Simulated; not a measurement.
# InAs (110): surface energy and levels, part 2 of 3

Aim: for InAs, cut the (110) surface, relax it and get its surface energy and levels.

DFT LDA, scalar-relativistic, plane waves, PAW.

## (4) Single point on the unrelaxed (110) slab

The COD entry's cell or inner coordinates are ideal or old and differ from later refinements, so a difference from it is no clean test against experiment.

The cell repeats along c, and a dipole correction in the vacuum removes the field between the copies.

File input.yaml:

```yaml
crystal:
  lattice:
    - [4.2610038485, 0.0, 0.0]
    - [0.0, 6.0259694319, 0.0]
    - [0.0, 0.0, 27.7830115455]
  atoms:
    - { symbol: In, position: [0.5, 0.5, 0.2699491374] }
    - { symbol: As, position: [0.0, 0.75, 0.2699491374] }
    - { symbol: In, position: [0.0, 0.0, 0.3466327582] }
    - { symbol: As, position: [0.5, 0.25, 0.3466327582] }
    - { symbol: In, position: [0.5, 0.5, 0.4233163791] }
    - { symbol: As, position: [0.0, 0.75, 0.4233163791] }
    - { symbol: In, position: [0.0, 0.0, 0.5] }
    - { symbol: As, position: [0.5, 0.25, 0.5] }
    - { symbol: In, position: [0.5, 0.5, 0.5766836209] }
    - { symbol: As, position: [0.0, 0.75, 0.5766836209] }
    - { symbol: In, position: [0.0, 0.0, 0.6533672418] }
    - { symbol: As, position: [0.5, 0.25, 0.6533672418] }
    - { symbol: In, position: [0.5, 0.5, 0.7300508626] }
    - { symbol: As, position: [0.0, 0.75, 0.7300508626] }
basis:
  ecutwfc: 420
kpoints:
  mp_grid: { grid: [8, 6, 1] }
hamiltonian:
  xc: lda
scf:
  occupations: { method: gaussian, width: 0.1 }
output:
  forces: true
  stress: true
  eigenvalues: true
  write_density: true
  write_potential: true
  elf: true
  volumetric_format: npy
efield:
  axis: 3
  dipole_correction: true
```

Started as:

```sh
$ dft run input.yaml --threads 2 --pin off --max-ram 5120MiB --backend cpu --events-out ev --progress --plain --runs-dir out
```

Log:

```text
Warning: RAYON_NUM_THREADS=2 ignored (pool sized by the plan → 2); use --threads N
Engine: dft, x86_64-unknown-linux-gnu
Pseudopotentials: kind: paw
Pseudopotential: In, paw, valence charge 13, recommended cutoff 420 eV (normal), In.paw
Pseudopotential: As, paw, valence charge 15, recommended cutoff 420 eV (normal), As.paw
Functional definition: SPW92
  exchange = slater_x
  correlation = pw_c
Crystal: 14 atoms, lattice volume = 713.375 Å³
Basis set: ecut = 420 eV, 13919 PW (Γ)
Bands: 118, of which v1, the nominal top of the filled ones, is band 98 counted from 1 (97 counted from 0)
Symmetry: 2 space group operations
k-points: 20 of 48 (time reversal used)
Non-local potential: In, projectors of the file, l = 0: 2, l = 1: 2, l = 2: 2, l = 3: 2
Non-local potential: As, projectors of the file, l = 0: 2, l = 1: 2, l = 2: 3, l = 3: 1
PAW form: soft (Blöchl's): semilocal exchange-correlation on the pseudo side does not see the compensation charge
PAW frozen core: In, regenerated for the run's functional, and the local potential with it (the file was generated under x = pbe(κ = 0.804, μ = 0.2195149727645171), c = pbe(β = 0.06672455060314922))
PAW frozen core: As, regenerated for the run's functional, and the local potential with it (the file was generated under x = pbe(κ = 0.804, μ = 0.2195149727645171), c = pbe(β = 0.06672455060314922))
PAW one-centre angular grid: In, 590 points (default); XC on 64 Gauss nodes
PAW one-centre angular grid: As, 590 points (default); XC on 64 Gauss nodes
Initial density: superposition of atomic densities (neutral atoms: chi_scale 0, normalization atom), corrected by the library's trained network
Initial wavefunctions: pseudopotential atomic-orbital guess
Functional: x = slater, c = lda
SCF iter   1: F=—  HF=-71615.418421 eV  |F-HF|=—  |Δ(HF+E_count)|=         —  Δρ=5.09e-3  dr2=1.46e-1  ethr=1.77e-3  p=0.000 e·Å  D=1.40e-13 V/Å  ΔV_dip=-0.00 eV  dr2_dipole=9.89e-11  V_vac-E_F(+/−)=4.71/4.71 eV  ⟨swp⟩=6.8  Hψ=9766  notcnv=0  defer=23
efield: sawtooth ramp at fractional position 0.9500 (placed from the atoms, in the widest stretch of the axis that holds none; the zero of the levels goes with the place), width 0.1000; the density the first Hamiltonian is built on has a dipole p = 0.000 e·Å; the dipole correction subtracts the counter field D = 1.40e-13 V/Å, which shifts the + side's vacuum level by -0.00 eV against the − side's; the planar-averaged density in the ramp window peaks in size at 4.7e-6 e/Å³
preconditioner: auto → LDOS  [metal: Δε(μ)=0.087 eV  Ē_g=13.456 eV  σ=0.100 eV  W_gap=0.41  n_scr=140 (ndim 8)  ℏωp=15.6 eV  f_vac=0.446  D(μ)=0.84/eV (n_scr^D=4)  β→1.0]
SCF iter   2: F=—  HF=-71615.408572 eV  |F-HF|=—  |Δ(HF+E_count)|=   9.85e-3  Δρ=3.12e-3  dr2=8.87e-2  ethr=7.44e-5  p=0.000 e·Å  D=4.36e-6 V/Å  ΔV_dip=-0.00 eV  dr2_dipole=1.43e-11  V_vac-E_F(+/−)=4.77/4.77 eV  ⟨swp⟩=2.0  Hψ=4825  notcnv=0  defer=255
SCF iter   3: F=—  HF=-71615.376522 eV  |F-HF|=—  |Δ(HF+E_count)|=   3.20e-2  Δρ=4.48e-4  dr2=4.43e-3  ethr=4.53e-5  p=-0.000 e·Å  D=-5.77e-6 V/Å  ΔV_dip=0.00 eV  dr2_dipole=1.69e-9  V_vac-E_F(+/−)=4.72/4.72 eV  ⟨swp⟩=2.0  Hψ=4151  notcnv=0  defer=255
SCF iter   4: F=—  HF=-71615.375610 eV  |F-HF|=—  |Δ(HF+E_count)|=   9.12e-4  Δρ=1.57e-4  dr2=6.18e-4  ethr=2.26e-6  p=0.000 e·Å  D=3.87e-6 V/Å  ΔV_dip=-0.00 eV  dr2_dipole=2.13e-9  V_vac-E_F(+/−)=4.73/4.73 eV  ⟨swp⟩=2.0  Hψ=4067  notcnv=0  defer=255
SCF iter   5: F=—  HF=-71615.375508 eV  |F-HF|=—  |Δ(HF+E_count)|=   1.02e-4  Δρ=3.21e-5  dr2=1.65e-5  ethr=3.15e-7  p=-0.000 e·Å  D=-9.95e-7 V/Å  ΔV_dip=0.00 eV  dr2_dipole=3.11e-11  V_vac-E_F(+/−)=4.73/4.73 eV  ⟨swp⟩=2.6  Hψ=3611  notcnv=0  defer=255
SCF iter   6: F=—  HF=-71615.375562 eV  |F-HF|=—  |Δ(HF+E_count)|=   5.42e-5  Δρ=1.00e-5  dr2=1.82e-6  ethr=8.40e-9  p=0.000 e·Å  D=4.87e-7 V/Å  ΔV_dip=-0.00 eV  dr2_dipole=3.47e-11  V_vac-E_F(+/−)=4.73/4.73 eV  ⟨swp⟩=2.0  Hψ=4321  notcnv=0  defer=161
SCF iter   7: F=—  HF=-71615.375563 eV  |F-HF|=—  |Δ(HF+E_count)|=   2.62e-7  Δρ=4.73e-6  dr2=6.40e-7  ethr=9.27e-10  p=-0.000 e·Å  D=-3.05e-7 V/Å  ΔV_dip=0.00 eV  dr2_dipole=7.11e-12  V_vac-E_F(+/−)=4.73/4.73 eV  ⟨swp⟩=2.0  Hψ=3367  notcnv=0  defer=161
SCF iter   8: F=-71615.375562 eV  HF=-71615.375563 eV  |F-HF|=1.81e-8  |Δ(HF+E_count)|=   3.10e-8  Δρ=1.93e-6  dr2=4.92e-8  ethr=5.10e-11  p=-0.000 e·Å  D=-3.00e-8 V/Å  ΔV_dip=0.00 eV  dr2_dipole=4.73e-15  V_vac-E_F(+/−)=4.73/4.73 eV  ⟨swp⟩=16.1  Hψ=18434  notcnv=0
SCF 1 converged in 8 iterations: F = -71615.375562 eV  dr2 = 4.92e-8
WARN: The output density's exchange-correlation potential varies sharply where the density is thin. Do not read a vacuum level from v_tot or v_xc, or from such a field of the output density. On a cell that repeats whose density bears no net charge and no dipole along the vacuum's axis use v_es (v_loc + v_h of the components); under efield.dipole_correction with no amplitude use v_es + v_field, which holds any external_charges[].barrier, or the levels of the report's work_function block, which leave it out; under a non-zero efield.amplitude the vacuum is tilted and has no level; on a cell that repeats and bears such a dipole with no correction it is tilted too, and efield.dipole_correction with no amplitude gives each side of its ramp a level where efield: is served; in a cell that repeats whose density bears a net charge (total_charge, or a fill off its count) it is curved and has none; of a slab under crystal.periodic whose density bears no net charge use v_es, which has a level on each side, short of where the two are joined; of another it falls or rises all the way out and has none; of a slab beside external_charges read slab_vacuum_level instead, which it has where they leave it neutral. The grid or the basis barely resolves most such structure, and the values can differ between equally converged runs; as a rule a tighter scf.convergence.dr2_threshold does not remove it. Where the density itself ripples (under the LDA too) a higher basis.ecutwfc lessens it. The files hold the spikes' plane waves up to the density's cutoff. Files: v_tot_of_output_density and the like, and their columns of v_z.tsv (output.write_potential); v_xc_of_output_density and the like, and their columns of v_comp_z.tsv (output.write_potential_components). Measured: with its Gaussian average of σ = 0.25 Å subtracted twice, the exchange-correlation potential is over 0.1 eV at 306 of the grid points where the equally averaged density (valence and model cores) is under 1e-3 e/Å³, and 0.274 eV at the most among them, at an averaged density of 2.3e-5 e/Å³. The input density's (outcome.potential() and, of a run that writes arrays, v_tot and v_xc) is over 0.1 eV, so measured, at 312 points of its own thin density, 0.275 eV at the most. See output.write_potential in the manual, Limitations
SCF converged after 8 iterations
Free energy (F): -71615.375562 eV
Harris-Foulkes:  -71615.375563 eV  (|F-HF|=1.81e-8)
Internal energy: -71615.371221 eV  (E = F + TS)
E sigma→0 (E₀):  -71615.373392 eV
Entropy (-TS):   -0.004341 eV (-0.310 meV/atom)
Fermi energy:    1.957034 eV
Dipole field:    D = -0.000000 V/Å  (p = -0.000000 e·Å, saw-weighted, corrected)
Work function:   Φ+ = 4.7294 eV   Φ− = 4.7294 eV
Levels:          The Fermi level and band energies are counted from a zero that moves with the ramp; work functions are not
--- Per-component energies (eV) ---
  E_band       = -3353.553900
  E_kinetic    = 2432.495646
  E_local      = -159809.128980  (includes V_loc(G=0)·N_el)
  E_nonlocal   = -2066.557721
  E_hartree    = 78942.958807
  E_xc         = -2044.838397
  E_vxc        = -1261.258620  (∫ρ·V_xc dr)
  E_paw        = -40383.802217  (= ΣΔE_a)
  E_vpaw       = -535.053756  (= ΣTr[D̂ρ^β])
  E_aug_tail   = 0.000247  (compensation charges beyond the density's cutoff)
  E_efield     = 0.000000  (sawtooth field / dipole correction)
  E_vefield    = 0.000000  (∫n·V_field dr)
  E_ewald      = 51296.983030
  E_core_change = 16.518365  (= ΣΔE_core)
  E_smearing   = -0.004341  (= −TS)
  E_closure    = 0.000000  (closes the sum)
  Σ components = -71615.375562   (vs F -71615.375562, Δ=0.00e0)
--- Forces (eV/Å), atoms counted from 1 ---
  atom   1  In     0.00000000     0.90535650     1.04129824
  atom   2  As    -0.00000000    -0.17665155    -1.08836113
  atom   3  In     0.00000000    -0.32118007     0.15805854
  atom   4  As    -0.00000000    -0.51123178    -0.32991607
  atom   5  In     0.00000000     0.26236350     0.10104930
  atom   6  As     0.00000000    -0.03197090     0.07065903
  atom   7  In    -0.00000000    -0.14097928    -0.00000032
  atom   8  As    -0.00000000    -0.11239752     0.00000097
  atom   9  In    -0.00000000     0.26236259    -0.10104960
  atom  10  As    -0.00000000    -0.03197056    -0.07065862
  atom  11  In    -0.00000000    -0.32118036    -0.15805836
  atom  12  As     0.00000000    -0.51123164     0.32991492
  atom  13  In    -0.00000000     0.90535695    -1.04129825
  atom  14  As     0.00000000    -0.17665127     1.08836060
  max |Σ_I F_I| component: 5.39e-6 eV/Å
--- Stress (GPa, compression-positive) ---
       -0.528968      -0.000000      -0.000000
       -0.000000      -0.555265      -0.000000
       -0.000000      -0.000000       0.298682
  P = ⅓ Tr σ = -0.2619 GPa (-2.619 kbar)
--- Band table (eV; the first three rows and the last of 20) ---
  k-point 0: bands = ["-33.4063", "-33.4063", "-33.3961", "-33.3961", "-33.3950", "-33.3950", "-33.3798", "-33.3798", "-33.3774", "-33.3763", "-33.3753", "-33.3753", "-33.3663", "-33.3652", "-33.3589", "-33.2592", "-33.2592", "-33.2578", "-33.2577", "-33.2485", "-33.2484", "-33.2457", "-33.2455", "-33.2420", "-33.2419", "-32.9035", "-32.9035", "-32.9019", "-32.9019", "-32.8137", "-32.8137", "-32.7957", "-32.7957", "-32.7729", "-32.7729", "-12.7093", "-12.6972", "-12.6828", "-12.6205", "-12.6070", "-12.5979", "-12.5799", "-12.5537", "-12.5401", "-12.5400", "-12.5209", "-12.5115", "-12.4904", "-12.4845", "-12.4791", "-12.4610", "-12.4480", "-12.4355", "-12.4345", "-12.4310", "-12.4287", "-12.4247", "-12.4239", "-12.4142", "-12.4043", "-12.3972", "-12.3853", "-12.3523", "-12.3522", "-12.3369", "-12.3313", "-12.2850", "-12.2842", "-12.2801", "-12.2792", "-10.0154", "-9.6389", "-9.1125", "-8.4991", "-8.1376", "-7.9488", "-7.9206", "-4.0519", "-3.8687", "-3.5196", "-2.9281", "-1.8866", "-1.3179", "-1.2595", "-0.7165", "-0.5903", "-0.4160", "-0.3931", "-0.0554", "0.3281", "0.4181", "0.6980", "0.9805", "1.1788", "1.4346", "1.7393", "1.8210", "1.8512", "2.0883", "2.6714", "3.5083", "3.5896", "3.9307", "4.1167", "4.2532", "4.3054", "4.7630", "4.8882", "5.5855", "5.8040", "5.8327", "6.1073", "6.2040", "6.2422", "6.3100", "6.6324", "6.7666", "6.8181"]
  k-point 1: bands = ["-33.4063", "-33.4063", "-33.3961", "-33.3961", "-33.3950", "-33.3950", "-33.3798", "-33.3798", "-33.3774", "-33.3763", "-33.3753", "-33.3753", "-33.3663", "-33.3652", "-33.3589", "-33.2592", "-33.2592", "-33.2578", "-33.2577", "-33.2485", "-33.2484", "-33.2457", "-33.2455", "-33.2420", "-33.2419", "-32.9035", "-32.9035", "-32.9019", "-32.9019", "-32.8137", "-32.8137", "-32.7957", "-32.7957", "-32.7729", "-32.7729", "-12.7017", "-12.6930", "-12.6816", "-12.6210", "-12.6089", "-12.6000", "-12.5809", "-12.5521", "-12.5399", "-12.5399", "-12.5188", "-12.5119", "-12.5001", "-12.4836", "-12.4788", "-12.4655", "-12.4465", "-12.4379", "-12.4364", "-12.4323", "-12.4317", "-12.4268", "-12.4247", "-12.4144", "-12.4018", "-12.3991", "-12.3879", "-12.3527", "-12.3526", "-12.3365", "-12.3305", "-12.2844", "-12.2838", "-12.2798", "-12.2787", "-9.9197", "-9.5552", "-9.0547", "-8.4977", "-8.2866", "-8.0589", "-8.0503", "-3.8039", "-3.7626", "-3.5618", "-3.1295", "-2.2353", "-1.1462", "-1.0003", "-0.9097", "-0.4285", "-0.2901", "-0.2304", "0.0329", "0.2106", "0.4768", "0.6820", "0.9881", "1.3624", "1.4288", "1.5845", "1.6207", "1.8626", "2.4819", "2.5426", "3.2971", "3.6734", "3.7237", "4.0190", "4.0796", "4.3263", "4.5585", "4.8228", "5.7271", "5.9214", "6.1457", "6.2249", "6.3496", "6.3568", "6.4311", "6.4581", "6.7185", "6.7957"]
  k-point 2: bands = ["-33.4063", "-33.4063", "-33.3961", "-33.3961", "-33.3950", "-33.3950", "-33.3798", "-33.3798", "-33.3774", "-33.3763", "-33.3753", "-33.3753", "-33.3663", "-33.3652", "-33.3589", "-33.2592", "-33.2592", "-33.2578", "-33.2577", "-33.2485", "-33.2484", "-33.2457", "-33.2455", "-33.2420", "-33.2419", "-32.9035", "-32.9035", "-32.9019", "-32.9019", "-32.8137", "-32.8137", "-32.7957", "-32.7957", "-32.7729", "-32.7729", "-12.6865", "-12.6831", "-12.6747", "-12.6221", "-12.6127", "-12.6056", "-12.5873", "-12.5490", "-12.5397", "-12.5397", "-12.5207", "-12.5139", "-12.5125", "-12.4831", "-12.4754", "-12.4708", "-12.4456", "-12.4449", "-12.4428", "-12.4382", "-12.4331", "-12.4290", "-12.4235", "-12.4149", "-12.4029", "-12.3995", "-12.3931", "-12.3530", "-12.3528", "-12.3360", "-12.3291", "-12.2834", "-12.2830", "-12.2791", "-12.2778", "-9.6457", "-9.3194", "-8.9103", "-8.7148", "-8.5980", "-8.2638", "-8.2336", "-3.7221", "-3.6921", "-3.1578", "-3.1116", "-2.6935", "-1.8264", "-1.0599", "-0.3605", "-0.2737", "0.0093", "0.2006", "0.2847", "0.5950", "0.6307", "0.9639", "0.9673", "1.0299", "1.2503", "1.2576", "1.5669", "1.5832", "2.4266", "2.4781", "3.2904", "3.3981", "3.8839", "4.0264", "4.0725", "4.2775", "4.3390", "4.9136", "5.4230", "5.8177", "6.2904", "6.3186", "6.6624", "6.6703", "6.6823", "6.7037", "6.9384", "7.0242"]
  k-point 19: bands = ["-33.4061", "-33.4061", "-33.3960", "-33.3960", "-33.3952", "-33.3952", "-33.3800", "-33.3800", "-33.3771", "-33.3763", "-33.3750", "-33.3750", "-33.3664", "-33.3655", "-33.3585", "-33.2594", "-33.2594", "-33.2575", "-33.2574", "-33.2483", "-33.2482", "-33.2456", "-33.2454", "-33.2421", "-33.2420", "-32.9032", "-32.9032", "-32.9021", "-32.9021", "-32.8136", "-32.8136", "-32.7958", "-32.7958", "-32.7727", "-32.7727", "-12.6954", "-12.6776", "-12.6757", "-12.6641", "-12.6563", "-12.6396", "-12.6395", "-12.5595", "-12.5588", "-12.5469", "-12.5370", "-12.4891", "-12.4783", "-12.4558", "-12.4550", "-12.4535", "-12.4505", "-12.4499", "-12.4462", "-12.4339", "-12.4292", "-12.4214", "-12.4129", "-12.3922", "-12.3922", "-12.3909", "-12.3884", "-12.3627", "-12.3573", "-12.3474", "-12.3210", "-12.3008", "-12.2990", "-12.2611", "-12.2609", "-8.6099", "-8.4841", "-8.4061", "-8.2091", "-8.1776", "-7.6613", "-7.6293", "-3.9738", "-3.9648", "-3.9386", "-3.8327", "-3.8182", "-3.6064", "-3.5804", "-1.0952", "-1.0907", "-1.0819", "-0.9583", "-0.3700", "-0.3280", "-0.2388", "-0.2328", "0.3253", "0.4434", "0.6491", "0.6499", "1.2652", "1.6946", "1.9628", "2.4977", "3.6621", "4.0061", "4.6595", "5.0775", "5.4822", "5.7891", "5.9115", "6.0320", "6.0966", "6.1121", "6.2788", "6.4326", "6.5267", "6.6046", "6.9079", "6.9344", "7.0061", "7.2658"]
```

Run time: 35 s. Hardware: 2 threads of AMD EPYC 9R45 (Zen 5), shared host; peak memory 2 GiB.

From the log: work function 4.73 eV; gap on the mesh 0.10 eV, too small against the smearing to count.

Density in a lattice plane of the grid's cell (edges 6.03 and 27.78 Å, at 0.000 of the third edge), which holds As and In.

Ten even steps from ' ' (0.00 e/Å³) to '@' (12.48 e/Å³):
```
            
            
            
            
        ....
            
@@          
            
            
@@          
            
            
@@          
            
        ....
            
            
            
            
            
```
Columns run along the first of these edges and rows up along the second, over one cell in 6 and 20 even steps from the bottom left corner. Atoms in the plane (fractional): As at (0.75, 0.27), In at (0.00, 0.35), As at (0.75, 0.42), In at (0.00, 0.50), As at (0.75, 0.58), In at (0.00, 0.65), As at (0.75, 0.73).

ELF in the same plane.

Values, 12 rows by 6 columns:
```
0.00 0.00 0.00 0.00 0.00 0.00
0.11 0.00 0.00 0.01 0.05 0.16
0.74 0.02 0.06 0.35 0.58 0.75
0.02 0.24 0.06 0.04 0.31 0.24
0.46 0.03 0.02 0.44 0.41 0.44
0.00 0.25 0.07 0.01 0.09 0.25
0.46 0.03 0.02 0.44 0.41 0.44
0.02 0.24 0.06 0.04 0.31 0.24
0.74 0.02 0.06 0.35 0.58 0.75
0.11 0.00 0.00 0.01 0.05 0.16
0.00 0.00 0.00 0.00 0.00 0.00
0.00 0.00 0.00 0.00 0.00 0.00
```
Columns run along the first of these edges and rows up along the second, over one cell in 6 and 12 even steps from the bottom left corner. Atoms in the plane (fractional): As at (0.75, 0.27), In at (0.00, 0.35), As at (0.75, 0.42), In at (0.00, 0.50), As at (0.75, 0.58), In at (0.00, 0.65), As at (0.75, 0.73).

Both are smooth fields of the valence electrons: close to the nuclei they are not physical.

Outside the cores ELF peaks at 0.89 beside As, off the lines to its neighbours, 1.3 Å from As; 0.74 on the As–In line, 1.1 Å from As.

(Continued in part 3 of 3.)
